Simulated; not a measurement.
# ClH₅N₃Nb: single points with varied inputs

Aim: run ClH₅N₃Nb under a spread of inputs, and see what each costs and gives.

Method: the settings change from run to run; program: unnamed code, Gaussian basis.

## (1) The molecule

The structure was relaxed beforehand with PBE0-D4 in a triple-zeta def2 set. Nb takes a core potential in def2 sets; no spin-orbit term is included.

SMILES `[NH]=[Nb]([NH2])([NH2])[Cl]`, 10 atoms, charge 0, spin multiplicity 1.

Atoms are counted from 1 here; the program's logs count them from 0.

Bond lengths: N1–Nb2 1.740 Å, N1–H6 1.009 Å, Nb2–N3 1.969 Å, Nb2–N4 1.969 Å, Nb2–Cl5 2.336 Å, N3–H7 1.008 Å, N3–H8 1.011 Å, N4–H9 1.008 Å, N4–H10 1.011 Å. Angles: Nb2–N1–H6 169.5°, N1–Nb2–N3 105.3°, N1–Nb2–N4 105.3°, N1–Nb2–Cl5 113.2°, N3–Nb2–N4 112.2°, N3–Nb2–Cl5 110.3°, N4–Nb2–Cl5 110.3°, Nb2–N3–H7 126.1°, Nb2–N3–H8 123.7°, H7–N3–H8 110.1°, Nb2–N4–H9 126.1°, Nb2–N4–H10 123.7°, H9–N4–H10 110.1°.

## (2) B2GP-PLYP/ANO-RCC-VTZP

Set apart from the defaults: charge +1, multiplicity 2, coordinates scaled by 1.12, a point charge of 0.50 e beside it.

in.yaml

```yaml
crystal:
  periodic: [false, false, false]
  atoms:
    - {symbol: N, position_ang: [-1.380803, 1.032409, -1.081326]}
    - {symbol: Nb, position_ang: [-0.014174, -0.222551, -0.485353]}
    - {symbol: N, position_ang: [-0.897913, -1.271351, 1.240952]}
    - {symbol: N, position_ang: [1.711167, 1.023575, 0.090374]}
    - {symbol: Cl, position_ang: [0.683990, -1.940969, -2.329781]}
    - {symbol: H, position_ang: [-2.162188, 1.657274, -1.606938]}
    - {symbol: H, position_ang: [-1.934045, -1.107593, 1.658812]}
    - {symbol: H, position_ang: [-0.323168, -1.992503, 1.898905]}
    - {symbol: H, position_ang: [1.768785, 2.149415, 0.025876]}
    - {symbol: H, position_ang: [2.641310, 0.615062, 0.591617]}
basis:
  gaussian: {orbitals: ANO-RCC-VTZP, point_charges: [{charge: 0.50, position_ang: [6.356, -0.360, -0.334]}]}
total_charge: 1
magnetization: {spin_polarized: true, initial_magnetization: 1}
hamiltonian: {xc: {name: B2GP-PLYP}}
output: {forces: true}
```

Started as:

```
$ dft run in.yaml --threads 4 --pin off --events-out ev --progress --plain --max-ram 10444MiB
```

The log of the run (excerpt; [...] marks lines left out):

```text
Functional definition: B2GP-PLYP
  name "B2GP-PLYP"
  cite "Karton, Tarnopolsky, Lamère, Schatz & Martin, J. Phys. Chem. A 112, 12868 (2008) doi:10.1021/jp801805p"
  cite "Becke, Phys. Rev. A 38, 3098 (1988) doi:10.1103/PhysRevA.38.3098"
  cite "Lee, Yang & Parr, Phys. Rev. B 37, 785 (1988) doi:10.1103/PhysRevB.37.785"
[...]
1697 factors; integrals over basis functions are off by at most 7.9e-4 eV
[...]
mean field -121000.94209473 eV, -4446.7026045970 hartree, gradient 5.5e-6 eV, S^2 1.946158; 16 other end points of the search recorded, 0 dependent functions left out
22 core orbitals not correlated: weight in the atoms' cores, before any rotation towards them, 1.000 or more for the frozen orbitals, at most 0.000 for the correlated occupied ones
reference -121000.94225167 eV, -4446.7026103645 hartree; 20, 19 occupied and 220, 221 virtual orbitals, 1697 factors
second order -38.99608880 eV of doubles, -0.00000000 eV of singles
[...]
Total energy: -121014.98084364 eV, -4447.2185191037 hartree
Relativity: scalar
Atom 0 at    -1.380803     1.032409    -1.081326 Å, force     2.960718    -2.915979     1.034327 eV/Å
Atom 1 at    -0.014174    -0.222551    -0.485353 Å, force    -2.103879     3.605514    -3.408147 eV/Å
Atom 2 at    -0.897913    -1.271351     1.240952 Å, force    -0.246968    -0.146329     2.157457 eV/Å
Atom 3 at     1.711167     1.023575     0.090374 Å, force    -0.283264    -0.000232     1.098641 eV/Å
Atom 4 at     0.683990    -1.940969    -2.329781 Å, force    -0.960232     2.349685     2.606719 eV/Å
Atom 5 at    -2.162188     1.657274    -1.606938 Å, force     2.443319    -1.955019     1.544066 eV/Å
Atom 6 at    -1.934045    -1.107593     1.658812 Å, force     3.094153    -0.711050    -1.298460 eV/Å
Atom 7 at    -0.323168    -1.992503     1.898905 Å, force    -1.945755     2.049697    -2.025973 eV/Å
Atom 8 at     1.768785     2.149415     0.025876 Å, force    -0.123960    -3.647503     0.107387 eV/Å
Atom 9 at     2.641310     0.615062     0.591617 Å, force    -3.007238     1.395469    -1.770124 eV/Å
Dipole moment:    -0.501939     0.354957     1.307274 e Å
```

Wall time 7.9 min (4 threads of Arm Neoverse V2, shared host); peak memory 2 GiB.

Largest force 5.389 eV/Å, ⟨S²⟩ 1.946. The spin excess of 1.20 shows a contaminated determinant.

## (3) B97M-V/def2-TZVPD

Set apart from the defaults: finite nuclei, the search for lower states set to light.

in.yaml

```yaml
crystal:
  periodic: [false, false, false]
  atoms:
    - {symbol: N, position_ang: [-1.232860, 0.921794, -0.965470]}
    - {symbol: Nb, position_ang: [-0.012656, -0.198706, -0.433351]}
    - {symbol: N, position_ang: [-0.801708, -1.135135, 1.107993]}
    - {symbol: N, position_ang: [1.527827, 0.913906, 0.080691]}
    - {symbol: Cl, position_ang: [0.610705, -1.733008, -2.080162]}
    - {symbol: H, position_ang: [-1.930525, 1.479709, -1.434766]}
    - {symbol: H, position_ang: [-1.726826, -0.988922, 1.481082]}
    - {symbol: H, position_ang: [-0.288543, -1.779021, 1.695451]}
    - {symbol: H, position_ang: [1.579272, 1.919121, 0.023103]}
    - {symbol: H, position_ang: [2.358313, 0.549163, 0.528229]}
basis:
  gaussian: {orbitals: def2-TZVPD, nuclear_model: gaussian}
hamiltonian: {xc: {name: B97M-V}}
scf: {lower_state_search: light}
output: {forces: true}
```

The command is unchanged.

The log of the run:

```text
Functional definition: B97M-V
  name "B97M-V"
  cite "Mardirossian & Head-Gordon, J. Chem. Phys. 142, 074111 (2015) doi:10.1063/1.4907719"
  cite "Becke, J. Chem. Phys. 107, 8554 (1997) doi:10.1063/1.475007"
  cite "Vydrov & Van Voorhis, J. Chem. Phys. 133, 244103 (2010) doi:10.1063/1.3521275"
  # Of w^i u^j: cxij and so on, Table III.
  parameter cx00 = 1.000
  parameter cx01 = 1.308
  parameter cx02 = 1.901
  parameter cx10 = 0.416
  parameter cx11 = 3.070
  parameter css00 = 1.000
  parameter css02 = -1.855
  parameter css10 = -5.668
  parameter css32 = -20.497
  parameter css42 = -20.364
  parameter cos00 = 1.000
  parameter cos01 = 1.573
  parameter cos03 = -6.298
  parameter cos10 = 2.535
  parameter cos32 = -6.427
  parameter b = 6.0
  parameter c = 0.01
  gx(w, u) = cx00 + cx01*u + cx02*u^2 + (cx10 + cx11*u)*w
  gss(w, u) = css00 + css02*u^2 + css10*w + (css32*w^3 + css42*w^4)*u^2
  gos(w, u) = cos00 + cos01*u + cos03*u^3 + cos10*w + cos32*w^3*u^2
  exchange = spin_sum(e_x_unif_s*gx(b97_w, b97_u_x))
  correlation = spin_sum(e_c_pw_mod_same_spin*gss(b97_w, b97_u_same))
      + integral(e_c_pw_mod_opposite_spin*gos(b97_w_opposite, b97_u_opposite)) + vv10(b, c)
1390 factors; their error is unknown
mean field evaluation 1: about -18601.4197 eV, gradient 1.2e2 eV
mean field evaluation 2: about -18398.6351 eV, gradient 3.0e2 eV
mean field evaluation 4: about -18622.1525 eV, gradient 5.3e1 eV
mean field evaluation 8: about -18628.2349 eV, gradient 6.8e-1 eV
mean field evaluation 16: about -18628.2224 eV, gradient 1.4e-3 eV
mean field -18628.22238189 eV, -684.5745458716 hartree, gradient 1.3e-5 eV, S^2 0.000000; 0 other end points of the search recorded, 0 dependent functions left out
the calculation of the forces begins
reference -18628.22249263 eV, -684.5745499416 hartree; 28, 28 occupied and 214, 214 virtual orbitals, 1390 factors
Total energy: -18628.22249263 eV, -684.5745499416 hartree
Atom 0 at    -1.232860     0.921794    -0.965470 Å, force    -0.453015     0.413581    -0.202215 eV/Å
Atom 1 at    -0.012656    -0.198706    -0.433351 Å, force     0.165644    -0.212163    -0.047714 eV/Å
Atom 2 at    -0.801708    -1.135135     1.107993 Å, force    -0.142441    -0.163694     0.251952 eV/Å
Atom 3 at     1.527827     0.913906     0.080691 Å, force     0.261646     0.191777     0.073878 eV/Å
Atom 4 at     0.610705    -1.733008    -2.080162 Å, force     0.055776    -0.120010    -0.112839 eV/Å
Atom 5 at    -1.930525     1.479709    -1.434766 Å, force     0.107964    -0.091976     0.061389 eV/Å
Atom 6 at    -1.726826    -0.988922     1.481082 Å, force     0.146729    -0.072605     0.010443 eV/Å
Atom 7 at    -0.288543    -1.779021     1.695451 Å, force    -0.127114     0.079181    -0.030303 eV/Å
Atom 8 at     1.579272     1.919121     0.023103 Å, force     0.067165    -0.142600     0.045490 eV/Å
Atom 9 at     2.358313     0.549163     0.528229 Å, force    -0.082355     0.118508    -0.050082 eV/Å
Dipole moment:     0.024971     0.263662     0.582528 e Å
```

It took 15 s on 4 threads of Arm Neoverse V2, shared host; peak memory 0.46 GiB.

Largest force 0.646 eV/Å, dipole 3.07 D.

## (4) wB97/STO-3G

This run has relativity set to none, the search for lower states set to off.

in.yaml, as its differences from that of step 3:

```diff
@@ -14,5 +14,4 @@
 basis:
-  gaussian: {orbitals: def2-TZVPD, nuclear_model: gaussian}
-hamiltonian: {xc: {name: B97M-V}}
-scf: {lower_state_search: light}
-output: {forces: true}
+  gaussian: {orbitals: STO-3G}
+hamiltonian: {xc: {name: wB97}, pseudopotentials: {relativity: none}}
+scf: {lower_state_search: off}
```

The command is unchanged.

The log of the run (excerpt; [...] marks lines left out):

```text
Functional definition: wB97
  name "wB97"
  cite "Chai & Head-Gordon, J. Chem. Phys. 128, 084106 (2008) doi:10.1063/1.2834918"
  cite "Becke, J. Chem. Phys. 107, 8554 (1997) doi:10.1063/1.475007"
[...]
  # The coefficients of nought are those of the uniform gas.
[...]
      + integral(e_c_pw_opposite_spin*poly(b97_u_opposite, 1, cos1, cos2, cos3, cos4))
[...]
706 factors; integrals over basis functions are off by at most 2.9e-4 eV
237 factors; integrals over basis functions are off by at most 3.0e-6 eV
[...]
mean field -118054.41431625 eV, -4338.4197059662 hartree, gradient 8.1e-6 eV, S^2 0.000000; 0 other end points of the search recorded, 0 dependent functions left out
reference -118054.41430923 eV, -4338.4197057082 hartree; 42, 42 occupied and 14, 14 virtual orbitals, 706 factors
Total energy: -118054.41430923 eV, -4338.4197057082 hartree
Checks for a lower state left out: stability, starts, cluster_reference, orbital_swaps, neighbouring_geometries, increment
```

Wall time 1.4 s (4 threads of Arm Neoverse V2, shared host).

## (5) r2SCAN/def2-TZVP

Set apart from the defaults: D3(BJ) with three-body dispersion, high accuracy.

in.yaml, as its differences from that of step 4:

```diff
@@ -14,4 +14,5 @@
 basis:
-  gaussian: {orbitals: STO-3G}
-hamiltonian: {xc: {name: wB97}, pseudopotentials: {relativity: none}}
-scf: {lower_state_search: off}
+  gaussian: {orbitals: def2-TZVP}
+hamiltonian: {xc: {name: r2SCAN}, dispersion: d3bjatm}
+accuracy: high
+output: {forces: true}
```

The command is unchanged.

The log of the run (excerpt; [...] marks lines left out):

```text
Functional definition: r2SCAN
  name "r2SCAN"
  cite "Furness, Kaplan, Ning, Perdew & Sun, J. Phys. Chem. Lett. 11, 8208 (2020) doi:10.1021/acs.jpclett.0c02405"
  cite "Furness, Kaplan, Ning, Perdew & Sun, J. Phys. Chem. Lett. 11, 9248 (2020) doi:10.1021/acs.jpclett.0c03077"
  parent r2scan
[...]
3578 factors; integrals over basis functions are off by at most 2.3e-8 eV
[...]
mean field -18629.63332876 eV, -684.6263972128 hartree, gradient 4.0e-8 eV, S^2 0.000000; 0 other end points of the search recorded, 0 dependent functions left out
[...]
reference -18629.63333129 eV, -684.6263973057 hartree; 28, 28 occupied and 172, 172 virtual orbitals, 3578 factors
Total energy: -18629.70630171 eV, -684.6290789195 hartree
Atom 0 at    -1.232860     0.921794    -0.965470 Å, force    -0.379848     0.366310    -0.130578 eV/Å
Atom 1 at    -0.012656    -0.198706    -0.433351 Å, force     0.317754    -0.359600     0.003144 eV/Å
Atom 2 at    -0.801708    -1.135135     1.107993 Å, force    -0.062774    -0.057525     0.088401 eV/Å
Atom 3 at     1.527827     0.913906     0.080691 Å, force     0.092162     0.078796     0.020193 eV/Å
Atom 4 at     0.610705    -1.733008    -2.080162 Å, force     0.032620    -0.075558    -0.076686 eV/Å
Atom 5 at    -1.930525     1.479709    -1.434766 Å, force    -0.053874     0.038863    -0.044646 eV/Å
Atom 6 at    -1.726826    -0.988922     1.481082 Å, force    -0.065452    -0.001385     0.043165 eV/Å
Atom 7 at    -0.288543    -1.779021     1.695451 Å, force     0.029291    -0.049769     0.054803 eV/Å
Atom 8 at     1.579272     1.919121     0.023103 Å, force     0.021601     0.075174     0.004732 eV/Å
Atom 9 at     2.358313     0.549163     0.528229 Å, force     0.068519    -0.015305     0.037471 eV/Å
Dipole moment:     0.021135     0.278562     0.603548 e Å
```

Run time: 20 s. Hardware: 4 threads of Arm Neoverse V2, shared host; peak memory 1.1 GiB.

Largest force 0.544 eV/Å, dipole 3.19 D.

## (6) RPA/def2-TZVPP

This run has a grid of angular degree 47, correlated electrons set to all, the search for lower states set to light.

in.yaml, as its differences from that of step 5:

```diff
@@ -14,5 +14,5 @@
 basis:
-  gaussian: {orbitals: def2-TZVP}
-hamiltonian: {xc: {name: r2SCAN}, dispersion: d3bjatm}
-accuracy: high
-output: {forces: true}
+  gaussian: {orbitals: def2-TZVPP, final_grid: {core_spheres: 20, valence_spheres: 16, degree: 47}}
+hamiltonian: {xc: {name: HF}}
+correlation: {method: rpa, electrons: all}
+scf: {lower_state_search: light}
```

Launched as before.

The log of the run:

```text
Functional definition: HF
  name "HF"
  cite "Fock, Z. Phys. 61, 126 (1930) doi:10.1007/BF01340294"
  parent pbe
  exchange = exact_x
  correlation = 0
1597 factors; integrals over basis functions are off by at most 1.2e-3 eV
mean field evaluation 1: about -18558.3639 eV, gradient 7.1e1 eV
mean field evaluation 2: about -18558.5373 eV, gradient 7.1e1 eV
mean field evaluation 4: about -18567.8115 eV, gradient 1.3e1 eV
mean field evaluation 8: about -18568.2143 eV, gradient 1.0e0 eV
mean field evaluation 16: about -18568.2174 eV, gradient 2.8e-6 eV
mean field -18568.21740351 eV, -682.3694035891 hartree, gradient 2.8e-6 eV, S^2 0.000000; 0 other end points of the search recorded, 0 dependent functions left out
reference -18568.21740351 eV, -682.3694035891 hartree; 28, 28 occupied and 233, 233 virtual orbitals, 1597 factors
Total energy: -18615.49707819 eV, -684.1068995865 hartree
```

Wall time 7.5 s (4 threads of Arm Neoverse V2, shared host); peak memory 0.68 GiB.

[end of part 1 of 2]
